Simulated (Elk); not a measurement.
# GaP: the cost of one run

Computed with Elk 11.2.3 (patched build) (DFT TB-mBJ, all-electron APW+lo, scalar-relativistic unless said, unless a step's input says otherwise).

### Step 1. The starting structure

It takes space group F-43m (No. 216, cubic). Conventional cell: a = 5.451 Å, b = 5.451 Å, c = 5.451 Å, α = 90.00°, β = 90.00°, γ = 90.00°. Ga (site symmetry -43m) is surrounded by 4 P at 2.36 Å. P (site symmetry -43m) is surrounded by 4 Ga at 2.36 Å.

Coordinates:

```xyz
2
Lattice="0.0000 2.7252 2.7252 2.7252 0.0000 2.7252 2.7252 2.7252 0.0000" Properties=species:S:1:pos:R:3 pbc="T T T"
Ga    0.0000    0.0000    0.0000
P     4.0879    4.0879    4.0879
```

Cartesian axes are those of the input's lattice vectors. The structure goes back to a database entry.

### Step 2. TB-mBJ in place of LDA, ground state, Elk

Contents of elk.in:

```
tasks
  0

xctype
  100 208 12

rgkmax
  7.5

gmaxvr
  14.0

lmaxapw
  9

lmaxo
  7

lmaxi
  2

nrmtscf
  1.5

lradstp
  4

nempty
  5

epspot
  0.6

epsengy
  1e-07

maxscl
  120

swidth
  0.001

mixtype
  1

beta0
  0.15

sppath
  './'

avec
  0.00000000000 5.14997612114 5.14997612114
  5.14997612114 0.00000000000 5.14997612114
  5.14997612114 5.14997612114 0.00000000000

atoms
  2
  'Ga.in'
  1
  0.000000000000 0.000000000000 0.000000000000   0.000 0.000 0.000
  'P.in'
  1
  0.750000000000 0.750000000000 0.750000000000   0.000 0.000 0.000

ngridk
  8 8 8
```

The species files are Elk's own, with muffin-tin radii of Ga 2.14, P 1.96 bohr and local orbitals added for P d.

Command:

```bash
$ OMP_NUM_THREADS=1 elk
```

What time and memory should one allow on 1 thread of Intel Xeon 6975P-C (Granite Rapids), shared host?

About 44 s, with a peak of 0.07 GiB.
